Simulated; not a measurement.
# C2H10AlP: single points with varied inputs, part 2 of 2

Gaussian basis; the settings change from run to run. Earlier steps stand in the parts before.

### 9 BHLYP/def2-mTZVPP

This run has D3(BJ) with three-body dispersion.

The input, in.yaml:

```yaml
crystal:
  periodic: [false, false, false]
  atoms:
    - {symbol: C, position_ang: [-1.045734, 1.178627, -1.250066]}
    - {symbol: Al, position_ang: [-0.391267, 0.517500, 0.490248]}
    - {symbol: C, position_ang: [1.462634, 0.909727, 1.040945]}
    - {symbol: P, position_ang: [-0.163962, -1.968874, -0.050034]}
    - {symbol: H, position_ang: [-1.982251, 0.705728, -1.561047]}
    - {symbol: H, position_ang: [-1.245006, 2.254601, -1.186025]}
    - {symbol: H, position_ang: [-0.316951, 1.042692, -2.055477]}
    - {symbol: H, position_ang: [-1.475742, 0.245296, 1.645832]}
    - {symbol: H, position_ang: [1.540524, 1.955286, 1.360722]}
    - {symbol: H, position_ang: [1.794413, 0.299334, 1.886380]}
    - {symbol: H, position_ang: [2.182672, 0.776751, 0.227249]}
    - {symbol: H, position_ang: [0.244500, -2.835642, 0.984643]}
    - {symbol: H, position_ang: [0.705438, -2.442635, -1.056381]}
    - {symbol: H, position_ang: [-1.322368, -2.667694, -0.447988]}
basis:
  gaussian: {orbitals: def2-mTZVPP}
hamiltonian: {xc: {name: BHLYP}, dispersion: d3bjatm}
output: {forces: true}
```

The run is started by

```sh
$ dft run in.yaml --threads 4 --pin off --events-out ev --progress --plain --max-ram 10444MiB
```

Output:

```text
Functional definition: BHLYP
  name "BHLYP"
  cite "Becke, J. Chem. Phys. 98, 1372 (1993) doi:10.1063/1.464304"
  cite "Becke, Phys. Rev. A 38, 3098 (1988) doi:10.1103/PhysRevA.38.3098"
  cite "Lee, Yang & Parr, Phys. Rev. B 37, 785 (1988) doi:10.1103/PhysRevB.37.785"
  parameter a = 0.5
  exchange = (1 - a)*b88_x + a*exact_x
  correlation = lyp_c
1287 factors; integrals over basis functions are off by at most 1.0e-3 eV
mean field evaluation 1: about -18115.4696 eV, gradient 5.4e1 eV
mean field evaluation 2: about -18116.7584 eV, gradient 4.7e1 eV
mean field evaluation 4: about -18122.3542 eV, gradient 5.4e-1 eV
mean field evaluation 8: about -18122.3833 eV, gradient 2.1e-2 eV
mean field -18122.38327978 eV, -665.9853017393 hartree, gradient 2.7e-5 eV, S^2 0.000000; 0 other end points of the search recorded, 0 dependent functions left out
the calculation of the forces begins
reference -18122.38349418 eV, -665.9853096183 hartree; 25, 25 occupied and 112, 112 virtual orbitals, 1287 factors
Total energy: -18122.79953212 eV, -666.0005987308 hartree
Atom 0 at    -1.045734     1.178627    -1.250066 Å, force    -0.052775     0.094427    -0.136112 eV/Å
Atom 1 at    -0.391267     0.517500     0.490248 Å, force    -0.142781     0.051090     0.162236 eV/Å
Atom 2 at     1.462634     0.909727     1.040945 Å, force     0.149517     0.072754     0.049887 eV/Å
Atom 3 at    -0.163962    -1.968874    -0.050034 Å, force     0.055045    -0.597668    -0.129736 eV/Å
Atom 4 at    -1.982251     0.705728    -1.561047 Å, force     0.206607     0.112836     0.059531 eV/Å
Atom 5 at    -1.245006     2.254601    -1.186025 Å, force     0.036768    -0.243393    -0.049812 eV/Å
Atom 6 at    -0.316951     1.042692    -2.055477 Å, force    -0.173328     0.037477     0.170061 eV/Å
Atom 7 at    -1.475742     0.245296     1.645832 Å, force     0.147642     0.061779    -0.154606 eV/Å
Atom 8 at     1.540524     1.955286     1.360722 Å, force     0.017892    -0.241025    -0.067857 eV/Å
Atom 9 at     1.794413     0.299334     1.886380 Å, force    -0.062859     0.141990    -0.186637 eV/Å
Atom 10 at     2.182672     0.776751     0.227249 Å, force    -0.148641     0.034220     0.191875 eV/Å
Atom 11 at     0.244500    -2.835642     0.984643 Å, force    -0.063687     0.184900    -0.138243 eV/Å
Atom 12 at     0.705438    -2.442635    -1.056381 Å, force    -0.132594     0.130442     0.160113 eV/Å
Atom 13 at    -1.322368    -2.667694    -0.447988 Å, force     0.163195     0.160171     0.069300 eV/Å
Dipole moment:     0.122576    -0.761470    -0.223511 e Å
```

Run time: 1.5 s. Hardware: 4 threads of Intel Xeon Platinum 8488C, shared host; peak memory 0.29 GiB.

Largest force 0.614 eV/Å, dipole 3.86 D.

### 10 BHLYP/def2-TZVP

Options: D4 dispersion, the search for lower states set to off.

Edit in.yaml of step 9 so:

```diff
@@ -18,4 +18,4 @@
 basis:
-  gaussian: {orbitals: def2-mTZVPP}
-hamiltonian: {xc: {name: BHLYP}, dispersion: d3bjatm}
-output: {forces: true}
+  gaussian: {orbitals: def2-TZVP}
+hamiltonian: {xc: {name: BHLYP}, dispersion: d4}
+scf: {lower_state_search: off}
```

Launched as before.

Output:

```text
Functional definition: BHLYP
  name "BHLYP"
  cite "Becke, J. Chem. Phys. 98, 1372 (1993) doi:10.1063/1.464304"
  cite "Becke, Phys. Rev. A 38, 3098 (1988) doi:10.1103/PhysRevA.38.3098"
  cite "Lee, Yang & Parr, Phys. Rev. B 37, 785 (1988) doi:10.1103/PhysRevB.37.785"
  parameter a = 0.5
  exchange = (1 - a)*b88_x + a*exact_x
  correlation = lyp_c
these checks for a lower state are left out or cut short: stability, starts, cluster_reference, orbital_swaps, neighbouring_geometries, increment
1491 factors; their error is unknown
mean field evaluation 1: about -18114.3939 eV, gradient 6.0e1 eV
mean field evaluation 2: about -18115.7503 eV, gradient 5.2e1 eV
mean field evaluation 4: about -18122.7402 eV, gradient 8.1e-1 eV
mean field evaluation 8: about -18122.7903 eV, gradient 2.6e-1 eV
mean field evaluation 16: about -18122.7904 eV, gradient 4.4e-6 eV
mean field -18122.79038678 eV, -666.0002626455 hartree, gradient 4.4e-6 eV, S^2 0.000000; 0 other end points of the search recorded, 0 dependent functions left out
reference -18122.79061898 eV, -666.0002711789 hartree; 25, 25 occupied and 171, 171 virtual orbitals, 1491 factors
Total energy: -18123.14282542 eV, -666.0132145269 hartree
Checks for a lower state left out: stability, starts, cluster_reference, orbital_swaps, neighbouring_geometries, increment
```

Run time: 1.1 s. Hardware: 4 threads of Intel Xeon Platinum 8488C, shared host; peak memory 0.37 GiB.

### 11 All runs side by side

```
               level  charge  multiplicity  geometry  functions  energy (eV)   time
     BLYP/cc-pVTZ-DK       1             2    shaken        268   -18148.935    8 s
    BLYP/aug-cc-pVDZ       0             1   relaxed        190   -18120.875  1.8 s
LC-wPBE/ANO-RCC-VTZP       0             1   relaxed        268   -18153.911  6.5 s
  B3LYP/x2c-TZVPPall       1             2   relaxed        286   -18152.508    5 s
     wPBEh/def2-SVPD       0             1   relaxed        168   -18108.104  2.2 s
   wPBEh/aug-cc-pVTZ       0             1   relaxed        422   -18115.985   13 s
    PBE-QIDH/cc-pVTZ       1             2   relaxed        268   -18131.891   39 s
   BHLYP/def2-mTZVPP       0             1   relaxed        137   -18122.800  1.5 s
     BHLYP/def2-TZVP       0             1   relaxed        196   -18123.143  1.1 s
```

### 12 Results

The summary covers parts 1 to 2.

```
                                         quantity                   value
                                             runs                       9
                                         quickest  BHLYP/def2-TZVP, 1.1 s
                                          slowest  PBE-QIDH/cc-pVTZ, 39 s
spread of total energies, same state and geometry                 45.8 eV
                  dipole, same state and geometry          3.73 to 3.86 D
```

What this shows: Run time spans a factor of 37, from BHLYP/def2-TZVP to PBE-QIDH/cc-pVTZ. The jobs differ in tasks and options as well as level. Total energies at one charge and spin differ by 46 eV between levels, so only differences within one level mean anything. Some of these runs are scalar-relativistic and others not, which shifts the totals of all-electron atoms past neon by eV; core potentials, where a basis has them, take the core out of the total altogether. At the PBE0-D4/def2-TZVP geometry and in the same state, runs without warnings or point charges leave forces up to 0.61 eV/Å (BHLYP/def2-mTZVPP).
